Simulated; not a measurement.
# TiBO3: a trial structure relaxed

Aim: relax TiBO3 from this start, structure reported for this formula (R-3c, No. 167), and see where it ends.

Method: DFT PBEsol, scalar-relativistic, plane waves, PAW.

## (1) Starting point

The structure is trigonal, space group R-3c (No. 167). Conventional cell: a = 4.672 Å, b = 4.672 Å, c = 14.949 Å, α = 90.00°, β = 90.00°, γ = 120.00°. Ti (site symmetry -3) has 6 O at 2.06 Å in its first shell of neighbours. Around B (site symmetry 32) lie 3 O at 1.39 Å. O (site symmetry 2) has 1 B at 1.39 Å and 2 Ti at 2.06 Å in its first shell of neighbours.

Coordinates:

```
CELL_PARAMETERS angstrom
2.33615 1.34878 4.98313
-2.33615 1.34878 4.98313
0.00000 -2.69755 4.98313
ATOMIC_POSITIONS crystal
Ti 0.00000 0.00000 0.00000
Ti 0.50000 0.50000 0.50000
B 0.25000 0.25000 0.25000
B 0.75000 0.75000 0.75000
O 0.95163 0.25000 0.54837
O 0.54837 0.95163 0.25000
O 0.25000 0.54837 0.95163
O 0.04837 0.75000 0.45163
O 0.45163 0.04837 0.75000
O 0.75000 0.45163 0.04837
```

## (2) A first look at the start

File input.yaml:

```yaml
crystal:
  lattice:
    - [2.336149893, 1.3487767696, 4.98313]
    - [-2.336149893, 1.3487767696, 4.98313]
    - [0.0, -2.6975535392, 4.98313]
  atoms:
    - { symbol: Ti, position: [0.0, 0.0, 0.0], spin: 1.0 }
    - { symbol: Ti, position: [0.5, 0.5, 0.5], spin: 1.0 }
    - { symbol: B, position: [0.25, 0.25, 0.25] }
    - { symbol: B, position: [0.75, 0.75, 0.75] }
    - { symbol: O, position: [0.95163, 0.25, 0.54837] }
    - { symbol: O, position: [0.54837, 0.95163, 0.25] }
    - { symbol: O, position: [0.25, 0.54837, 0.95163] }
    - { symbol: O, position: [0.04837, 0.75, 0.45163] }
    - { symbol: O, position: [0.45163, 0.04837, 0.75] }
    - { symbol: O, position: [0.75, 0.45163, 0.04837] }
basis:
  ecutwfc: 420
kpoints:
  mp_grid: { grid: [6, 6, 6] }
hamiltonian:
  xc: pbesol
scf:
  occupations: { method: gaussian, width: 0.1 }
  lower_state_search: "off"
output:
  forces: true
  stress: true
  eigenvalues: true
  populations: true
magnetization:
  spin_polarized: true
```

Run with:

```console
$ dft run input.yaml --threads 1 --pin off --max-ram 2560MiB --backend cpu --events-out ev --progress --plain --runs-dir out
```

Standard output (excerpt; [...] marks lines left out):

```text
[...]
SCF converged after 13 iterations
Magnetization: 2.0000 μB (34.0000 up, 32.0000 down)
Absolute magnetization: 2.2268 μB (∫|ρ↑−ρ↓|, with the PAW one-centre terms)
Spin contamination: 0.0094 ħ² per cell (⟨S²⟩ above its minimum at these occupations)
[...]
Free energy (F): -8629.358222 eV
[...]
E sigma→0 (E₀):  -8629.342485 eV
Entropy (-TS):   -0.031473 eV (-3.147 meV/atom)
Fermi energy:    10.859977 eV
[...]
--- Forces (eV/Å), atoms counted from 1 ---
  atom   1  Ti    -0.00000000     0.00000000     0.00000000
  atom   2  Ti    -0.00000000     0.00000000     0.00000000
  atom   3  B      0.00000000     0.00000000    -0.00000000
  atom   4  B     -0.00000000     0.00000000     0.00000000
  atom   5  O      0.16868369     0.29216873     0.00000000
  atom   6  O     -0.33736739    -0.00000000    -0.00000000
  atom   7  O      0.16868369    -0.29216873    -0.00000000
  atom   8  O     -0.16868369    -0.29216873    -0.00000000
[...]
--- Stress (GPa, compression-positive) ---
       -5.099255      -0.000000      -0.000000
       -0.000000      -5.099255      -0.000000
       -0.000000      -0.000000      -3.641195
  P = ⅓ Tr σ = -4.6132 GPa (-46.132 kbar)
--- Band table (eV; the first three rows and the last of 64) ---
[...]
--- Löwdin populations: 10 sites ---
  site symbol       q [e]    m [muB]
     0     Ti     10.6951     1.0340
     1     Ti     10.6951     1.0340
     2      B      2.4847     0.0225
     3      B      2.4847     0.0225
     4      O      6.5494    -0.0214
     5      O      6.5494    -0.0214
     6      O      6.5494    -0.0214
     7      O      6.5494    -0.0214
     8      O      6.5494    -0.0214
     9      O      6.5494    -0.0214
  spilling = 0.005213 (of n_electrons = 66.000000)
```

Run time: 28 s. Hardware: 1 thread of Arm Neoverse V1, shared host; peak memory 0.5 GiB.

Site by site:

```
atom  moment in the atom's sphere (μB)  Löwdin electrons
 Ti1                              0.73             10.70
 Ti2                              0.73             10.70
  B3                              0.01              2.48
  B4                              0.01              2.48
  O5                             -0.02              6.55
  O6                             -0.02              6.55
  O7                             -0.02              6.55
  O8                             -0.02              6.55
  O9                             -0.02              6.55
 O10                             -0.02              6.55
```

The Löwdin counts miss 0.34 of the 66 electrons, which the atomic orbitals do not span, so they are no charges.

The probe gives pressure -4.6 GPa, largest force 0.34 eV/Å, gap on this mesh none (metal). With stress or forces this large, a rough relaxation on a coarse mesh goes ahead of the careful one.

## (3) Rough relaxation on the coarse mesh

Edit input.yaml of step 2 so:

```diff
@@ -6,4 +6,4 @@
   atoms:
-    - { symbol: Ti, position: [0.0, 0.0, 0.0], spin: 1.0 }
-    - { symbol: Ti, position: [0.5, 0.5, 0.5], spin: 1.0 }
+    - { symbol: Ti, position: [0.0, 0.0, 0.0], spin: 0.8 }
+    - { symbol: Ti, position: [0.5, 0.5, 0.5], spin: 0.8 }
     - { symbol: B, position: [0.25, 0.25, 0.25] }
@@ -32 +32,6 @@
   spin_polarized: true
+relax:
+  adjacent_minimum: "off"
+  f_tol: 0.04
+  max_steps: 70
+  cell: { stress_tol: 0.4 }
```

Run with:

```console
$ dft run input.yaml --threads 1 --pin off --max-ram 2560MiB --backend cpu --events-out ev --progress --plain --runs-dir out
```

Standard output:

```text
Warning: RAYON_NUM_THREADS=1 ignored (pool sized by the plan → 1); use --threads N
Engine: dft, aarch64-unknown-linux-gnu
Pseudopotentials: kind: paw
Pseudopotential: Ti, paw, valence charge 12, recommended cutoff 420 eV (normal), Ti.paw
Pseudopotential: B, paw, valence charge 3, recommended cutoff 420 eV (normal), B.paw
Pseudopotential: O, paw, valence charge 6, recommended cutoff 420 eV (normal), O.paw
Functional definition: PBEsol
  exchange = pbesol_x
  correlation = pbesol_c
Crystal: 10 atoms, lattice volume = 94.209 Å³
Basis set: ecut = 420 eV, 1865 PW (Γ), exchange–correlation on 80×80×80 points (8 copies of the dense FFT grid, shifted against one another)
Bands: 44, of which v1, the nominal top of the filled ones, is band 33 counted from 1 (32 counted from 0)
Symmetry: 12 space group operations
Space group: R-3c (ITA 167), of the structure as read, at distance tolerance 4.6e-5 Å
Magnetic group: BNS 167.103 (UNI 1333), of the structure as read, at distance tolerance 4.6e-5 Å
k-points: 32 of 216
Non-local potential: Ti, projectors of the file, l = 0: 3, l = 1: 2, l = 2: 3, l = 3: 1
Non-local potential: B, projectors of the file, l = 0: 2, l = 1: 2, l = 2: 1
Non-local potential: O, projectors of the file, l = 0: 2, l = 1: 2, l = 2: 1
PAW form: soft (Blöchl's): semilocal exchange-correlation on the pseudo side does not see the compensation charge
PAW frozen core: Ti, regenerated for the run's functional, and the local potential with it (the file was generated under x = pbe(κ = 0.804, μ = 0.2195149727645171), c = pbe(β = 0.06672455060314922))
PAW frozen core: B, regenerated for the run's functional, and the local potential with it (the file was generated under x = pbe(κ = 0.804, μ = 0.2195149727645171), c = pbe(β = 0.06672455060314922))
PAW frozen core: O, regenerated for the run's functional, and the local potential with it (the file was generated under x = pbe(κ = 0.804, μ = 0.2195149727645171), c = pbe(β = 0.06672455060314922))
PAW one-centre angular grid: Ti, 590 points (default); XC on 64 Gauss nodes
PAW one-centre angular grid: B, 110 points (default); XC on 64 Gauss nodes
PAW one-centre angular grid: O, 110 points (default); XC on 64 Gauss nodes
Initial density: superposition of atomic densities (chi_scale 0.1, normalization cell, long waves kept (reshape's long-wave potential 0.00 eV rms))
Starting moments: Σ|m| = 1.6 μB on 2 of 10 sites
Initial wavefunctions: pseudopotential atomic-orbital guess
Functional: x = pbesol(κ = 0.804, μ = 0.12345679012345678), c = pbesol(β = 0.046)
SCF iter   1: F=—  HF=-8631.291654 eV  |F-HF|=—  |Δ(HF+E_count)|=         —  Δρ=4.90e-2 (↑4.90e-2 ↓4.01e-2)  dr2=8.16e0  dr2_m=1.38e-1  M=1.999 μB ∫|m|=2.196 μB  β_m=1.00  ethr=3.10e-3  ⟨swp⟩=6.6  Hψ=11914  notcnv=0
preconditioner: auto → Kerker (q_TF=auto, 2.571 Å⁻¹)  [metal: Δε(μ)=0.012 eV  Ē_g=11.006 eV  σ=0.100 eV  W_gap=0.07  n_scr=22 (ndim 8)  ℏωp=27.1 eV  f_vac=0.000  D(μ)=6.43/eV (n_scr^D=64)]
spin=Collinear: Kerker preconditioning applied to the charge; magnetization (m = ρ↑ − ρ↓) channel mixes plain (no charge-response kernel on spin).
SCF iter   2: F=—  HF=-8630.235916 eV  |F-HF|=—  |Δ(HF+E_count)|=    1.06e0  Δρ=2.99e-2 (↑2.99e-2 ↓2.90e-2)  dr2=3.65e0  dr2_m=5.87e-3  M=2.000 μB ∫|m|=2.253 μB  β_m=1.00  ethr=3.10e-3  ⟨swp⟩=2.5  Hψ=4917  notcnv=0  defer=168
SCF iter   3: F=—  HF=-8629.403928 eV  |F-HF|=—  |Δ(HF+E_count)|=   8.32e-1  Δρ=1.27e-2 (↑1.27e-2 ↓1.18e-2)  dr2=4.77e-1  dr2_m=3.43e-3  M=2.000 μB ∫|m|=2.221 μB  β_m=0.30  ethr=3.10e-3  ⟨swp⟩=3.8  Hψ=5699  notcnv=0  defer=171
SCF iter   4: F=—  HF=-8629.344170 eV  |F-HF|=—  |Δ(HF+E_count)|=   5.98e-2  Δρ=8.46e-3 (↑8.46e-3 ↓6.50e-3)  dr2=1.25e-1  dr2_m=3.35e-3  M=2.000 μB ∫|m|=2.211 μB  β_m=0.30  ethr=7.23e-4  ⟨swp⟩=3.1  Hψ=4950  notcnv=0  defer=202
SCF iter   5: F=—  HF=-8629.345346 eV  |F-HF|=—  |Δ(HF+E_count)|=   1.18e-3  Δρ=2.74e-3 (↑2.55e-3 ↓2.74e-3)  dr2=1.12e-2  dr2_m=8.32e-4  M=2.000 μB ∫|m|=2.217 μB  β_m=1.00  ethr=1.89e-4  ⟨swp⟩=2.0  Hψ=5320  notcnv=0  defer=238
SCF iter   6: F=—  HF=-8629.350925 eV  |F-HF|=—  |Δ(HF+E_count)|=   5.58e-3  Δρ=1.95e-3 (↑1.95e-3 ↓1.87e-3)  dr2=5.70e-3  dr2_m=9.11e-5  M=2.000 μB ∫|m|=2.225 μB  β_m=0.30  ethr=1.69e-5  ⟨swp⟩=2.5  Hψ=4031  notcnv=0  defer=240
SCF iter   7: F=—  HF=-8629.356328 eV  |F-HF|=—  |Δ(HF+E_count)|=   5.40e-3  Δρ=5.39e-4 (↑5.39e-4 ↓4.21e-4)  dr2=2.71e-4  dr2_m=8.10e-5  M=2.000 μB ∫|m|=2.224 μB  β_m=0.30  ethr=8.64e-6  ⟨swp⟩=2.0  Hψ=4999  notcnv=0  defer=240
Mixer restart at iter 7: flushing history
spin-set hold released at iteration 7 (site moments contracting): the magnetisation degrees of freedom join the quasi-Newton model from the next iteration; the mixer history was flushed
SCF iter   8: F=—  HF=-8629.357152 eV  |F-HF|=—  |Δ(HF+E_count)|=   8.23e-4  Δρ=4.65e-4 (↑4.65e-4 ↓3.23e-4)  dr2=1.97e-4  dr2_m=6.58e-5  M=2.000 μB ∫|m|=2.225 μB  β_m=0.65  ethr=4.11e-7  ⟨swp⟩=2.2  Hψ=3462  notcnv=0  defer=240
SCF iter   9: F=—  HF=-8629.358197 eV  |F-HF|=—  |Δ(HF+E_count)|=   1.05e-3  Δρ=2.55e-4 (↑2.55e-4 ↓1.24e-4)  dr2=5.93e-5  dr2_m=1.26e-5  M=2.000 μB ∫|m|=2.226 μB  β_m=0.70  ethr=2.98e-7  ⟨swp⟩=2.0  Hψ=4666  notcnv=0  defer=240
SCF iter  10: F=—  HF=-8629.358216 eV  |F-HF|=—  |Δ(HF+E_count)|=   1.93e-5  Δρ=1.08e-4 (↑1.08e-4 ↓4.82e-5)  dr2=1.26e-5  dr2_m=1.87e-6  M=2.000 μB ∫|m|=2.227 μB  β_m=0.83  ethr=8.99e-8  ⟨swp⟩=2.0  Hψ=4327  notcnv=0  defer=240
SCF iter  11: F=—  HF=-8629.358221 eV  |F-HF|=—  |Δ(HF+E_count)|=   5.00e-6  Δρ=3.11e-5 (↑3.11e-5 ↓2.11e-5)  dr2=2.05e-6  dr2_m=7.74e-8  M=2.000 μB ∫|m|=2.227 μB  β_m=0.86  ethr=1.91e-8  ⟨swp⟩=2.1  Hψ=4257  notcnv=0  defer=240
SCF iter  12: F=—  HF=-8629.358222 eV  |F-HF|=—  |Δ(HF+E_count)|=   4.40e-7  Δρ=7.02e-6 (↑6.61e-6 ↓7.02e-6)  dr2=1.86e-7  dr2_m=4.08e-9  M=2.000 μB ∫|m|=2.227 μB  β_m=0.93  ethr=3.10e-9  ⟨swp⟩=2.1  Hψ=4233  notcnv=0  defer=240
SCF iter  13: F=-8629.358222 eV  HF=-8629.358222 eV  |F-HF|=3.24e-9  |Δ(HF+E_count)|=   8.16e-8  Δρ=3.35e-6 (↑3.35e-6 ↓1.21e-6)  dr2=1.04e-8  dr2_m=1.99e-9  M=2.000 μB ∫|m|=2.227 μB  ethr=1.52e-10  ⟨swp⟩=9.9  Hψ=10155  notcnv=0
SCF 1 converged in 13 iterations: F = -8629.358222 eV  dr2 = 1.04e-8
relax step   1: F+E_penalty+E_count = -8629.35822166 eV  Δ(F+E_penalty+E_count) = +0.000e0 eV  max|allowed force component| = 3.374e-1 eV/Å  Δτ_max = 0.0000 Å  P = -4.613 GPa  Ω = 94.209 Å³  (13 SCF iters, dr2 threshold 1.00e-7 eV, accepted)
[... 15 lines left out ...]
relax step   2: F+E_penalty+E_count = -8629.39500314 eV  Δ(F+E_penalty+E_count) = -3.678e-2 eV  max|allowed force component| = 1.473e-1 eV/Å  Δτ_max = 0.0051 Å  P = -1.274 GPa  Ω = 92.649 Å³  energy of the carried Pulay correction = +8.117e-3 eV  (6 SCF iters, dr2 threshold 1.00e-6 eV, accepted)
[... 10 lines left out ...]
relax step   3: F+E_penalty+E_count = -8629.39965708 eV  Δ(F+E_penalty+E_count) = -4.654e-3 eV  max|allowed force component| = 3.551e-3 eV/Å  Δτ_max = 0.0010 Å  P = +0.079 GPa  Ω = 92.274 Å³  energy of the carried Pulay correction = +1.009e-2 eV  (5 SCF iters, dr2 threshold 1.00e-6 eV, accepted)
[... 10 lines left out ...]
relax step   4: F+E_penalty+E_count = -8629.39045960 eV  Δ(F+E_penalty+E_count) = +9.197e-3 eV  max|allowed force component| = 3.541e-3 eV/Å  Δτ_max = 0.0000 Å  P = -0.101 GPa  Ω = 92.274 Å³  stress off target by 2.03e-1 GPa  SCF on the basis re-selected at this cell (its energy is not comparable with the rows above)  (5 SCF iters)
basis re-selected at this cell: Δ(F+E_penalty+E_count) = +9.197e-3 eV, ΔP = -0.180 GPa vs the last step (what re-selecting the basis moved, of the pressure what is left beyond the Pulay correction that the steps carried, after the strain that the cell walked since its last selection, with what the two solves' SCF thresholds leave and, on support functions, any second-order correction that the steps lacked; it is no measure of the basis error at this ecutwfc). This SCF's stress stands 2.03e-1 GPa from its target on what of the cell is left free (relax.cell.stress_tol is 4.00e-1 GPa) and its largest allowed force component is 3.54e-3 eV/Å (relax.f_tol is 4.00e-2 eV/Å): within both
SCF converged after 5 iterations
Magnetization: 2.0000 μB (34.0000 up, 32.0000 down)
Absolute magnetization: 2.2179 μB (∫|ρ↑−ρ↓|, with the PAW one-centre terms)
Spin contamination: 0.0091 ħ² per cell (⟨S²⟩ above its minimum at these occupations)
Per-site moments (μB) at R_I (Å): [(0.7189555642276182, 0.8462902862494008), (0.7189555642276192, 0.8462902862494015), (0.007228738143407736, 0.5705458237627513), (0.007228738143407792, 0.5705458237627513), (-0.014420506404325694, 0.5705458237627514), (-0.014420506404325717, 0.5705458237627513), (-0.014420506404325689, 0.5705458237627516), (-0.01442050640432563, 0.5705458237627513), (-0.014420506404325684, 0.5705458237627513), (-0.014420506404325684, 0.5705458237627513)]
Free energy (F): -8629.390460 eV
Harris-Foulkes:  -8629.390460 eV  (|F-HF|=2.91e-10)
Internal energy: -8629.359907 eV  (E = F + TS)
E sigma→0 (E₀):  -8629.375183 eV
Entropy (-TS):   -0.030553 eV (-3.055 meV/atom)
Fermi energy:    11.209558 eV
--- Per-component energies (eV) ---
  E_band       = -399.522004
  E_kinetic    = 1698.279341
  E_local      = -3799.216799  (includes V_loc(G=0)·N_el)
  E_nonlocal   = 331.862120
  E_hartree    = 1405.480616
  E_xc         = -694.023353
  E_vxc        = -879.659420  (∫ρ·V_xc dr)
  E_paw        = -3112.137408  (= ΣΔE_a)
  E_vpaw       = -561.761277  (= ΣTr[D̂ρ^β])
  E_aug_tail   = 0.015160  (compensation charges beyond the density's cutoff)
  E_ewald      = -4460.139502
  E_core_change = 0.519918  (= ΣΔE_core)
  E_smearing   = -0.030553  (= −TS)
  E_closure    = -0.000000  (closes the sum)
  Σ components = -8629.390460   (vs F -8629.390460, Δ=0.00e0)
--- Forces (eV/Å), atoms counted from 1 ---
  atom   1  Ti    -0.00000000    -0.00000000    -0.00000000
  atom   2  Ti     0.00000000     0.00000000    -0.00000000
  atom   3  B      0.00000000    -0.00000000     0.00000000
  atom   4  B     -0.00000000     0.00000000    -0.00000000
  atom   5  O     -0.00177064    -0.00306685     0.00000000
  atom   6  O      0.00354129    -0.00000000     0.00000000
  atom   7  O     -0.00177064     0.00306685    -0.00000000
  atom   8  O      0.00177064     0.00306685    -0.00000000
  atom   9  O     -0.00354129     0.00000000    -0.00000000
  atom  10  O      0.00177064    -0.00306685     0.00000000
  max |Σ_I F_I| component: 3.47e-18 eV/Å
--- Stress (GPa, compression-positive) ---
       -0.050528      -0.000000       0.000000
       -0.000000      -0.050528       0.000000
        0.000000       0.000000      -0.203302
  P = ⅓ Tr σ = -0.1015 GPa (-1.015 kbar)
--- Band table (eV; the first three rows and the last of 64) ---
  k-point 0 ↑: bands = ["-47.2548", "-47.2448", "-23.7483", "-23.6785", "-23.6785", "-23.6394", "-23.6199", "-23.6199", "-11.5928", "-10.4718", "-9.6373", "-9.6373", "-9.0927", "-9.0927", "1.6002", "1.7006", "1.9403", "2.0430", "2.0430", "2.6889", "2.6889", "4.5345", "4.5345", "5.3647", "5.5401", "6.2916", "6.2916", "6.4233", "6.4233", "6.9066", "7.5452", "7.5452", "11.0689", "11.0689", "11.2333", "11.5068", "11.5068", "12.1791", "13.6727", "13.6727", "14.1170", "14.4290", "14.8341", "14.8341"]
[... 3 lines left out ...]
--- Relaxed structure (3 steps of the walk, 3 accepted, 1 SCFs on fresh bases) ---
  F+E_penalty+E_count = -8629.39045960 eV   max|allowed force component| = 3.541e-3 eV/Å   (the final SCF, on the basis selected at the relaxed cell)
  cell:  # Å, volume = 92.2742 Å³
    - [2.3280016732341293, 1.344072392715624, 4.914995167233812]
    - [-2.3280016732341293, 1.344072392715624, 4.914995167233812]
    - [7.380005082446084e-34, -2.6881447854312484, 4.914995167233812]
  atoms:
    - { symbol: Ti, position: [-5.980713757869446e-21, 3.301243497788829e-21, 2.6794702600803726e-21] }
    - { symbol: Ti, position: [0.49999999999999994, 0.49999999999999994, 0.5000000000000001] }
    - { symbol: B, position: [0.24999999999999997, 0.24999999999999997, 0.25000000000000006] }
    - { symbol: B, position: [0.75, 0.75, 0.7500000000000002] }
    - { symbol: O, position: [0.9529337635701736, 0.2499999999999999, 0.5470662364298267] }
    - { symbol: O, position: [0.5470662364298265, 0.9529337635701736, 0.25000000000000006] }
    - { symbol: O, position: [0.24999999999999994, 0.5470662364298267, 0.9529337635701736] }
    - { symbol: O, position: [0.04706623642982638, 0.75, 0.4529337635701735] }
    - { symbol: O, position: [0.4529337635701734, 0.047066236429826436, 0.75] }
    - { symbol: O, position: [0.75, 0.45293376357017334, 0.04706623642982649] }
--- Löwdin populations: 10 sites ---
  site symbol       q [e]    m [muB]
     0     Ti     10.7056     1.0313
     1     Ti     10.7056     1.0313
     2      B      2.4877     0.0226
     3      B      2.4877     0.0226
     4      O      6.5449    -0.0206
     5      O      6.5449    -0.0206
     6      O      6.5449    -0.0206
     7      O      6.5449    -0.0206
     8      O      6.5449    -0.0206
     9      O      6.5449    -0.0206
  spilling = 0.005215 (of n_electrons = 66.000000)
```

Wall time 79 s (1 thread of Arm Neoverse V1, shared host); peak memory 0.53 GiB.

Relaxation path:

```
step  energy from step 1 (eV/cell)  largest force component (eV/Å)  pressure (GPa)  volume (Å³)
   1                        0.0000                          0.3374           -4.61        94.21
   2                       -0.0368                          0.1473           -1.27        92.65
   3                       -0.0414                          0.0036            0.08        92.27
   4                       -0.0322                          0.0035           -0.10        92.27
```

Step 1 is the start. Step 4 repeats the geometry before it on a plane-wave basis chosen anew for that cell, so its energy need not be comparable with the rows above.

Lengths and angles in the start's conventional setting:

|  | before | after | change |
| --- | --- | --- | --- |
| a (Å) | 4.672 | 4.656 | -0.3 % |
| b (Å) | 4.672 | 4.656 | -0.3 % |
| c (Å) | 14.949 | 14.745 | -1.4 % |
| volume (Å³/atom) | 9.42 | 9.23 | -2.1 % |
| shortest distance (Å) | 1.394 | 1.383 | -0.8 % |
| space group (0.01 Å) | R-3c | R-3c | same |

The run keeps the 12 symmetry operations of the start, so it could not have lowered the symmetry.

By site:

```
atom  moment in the atom's sphere (μB)  Löwdin electrons
 Ti1                              0.72             10.71
 Ti2                              0.72             10.71
  B3                              0.01              2.49
  B4                              0.01              2.49
  O5                             -0.01              6.54
  O6                             -0.01              6.54
  O7                             -0.01              6.54
  O8                             -0.01              6.54
  O9                             -0.01              6.54
 O10                             -0.01              6.54
```

The Löwdin counts miss 0.34 of the 66 electrons, which the atomic orbitals do not span, so they are no charges.

(Part 1 of 2 ends here.)
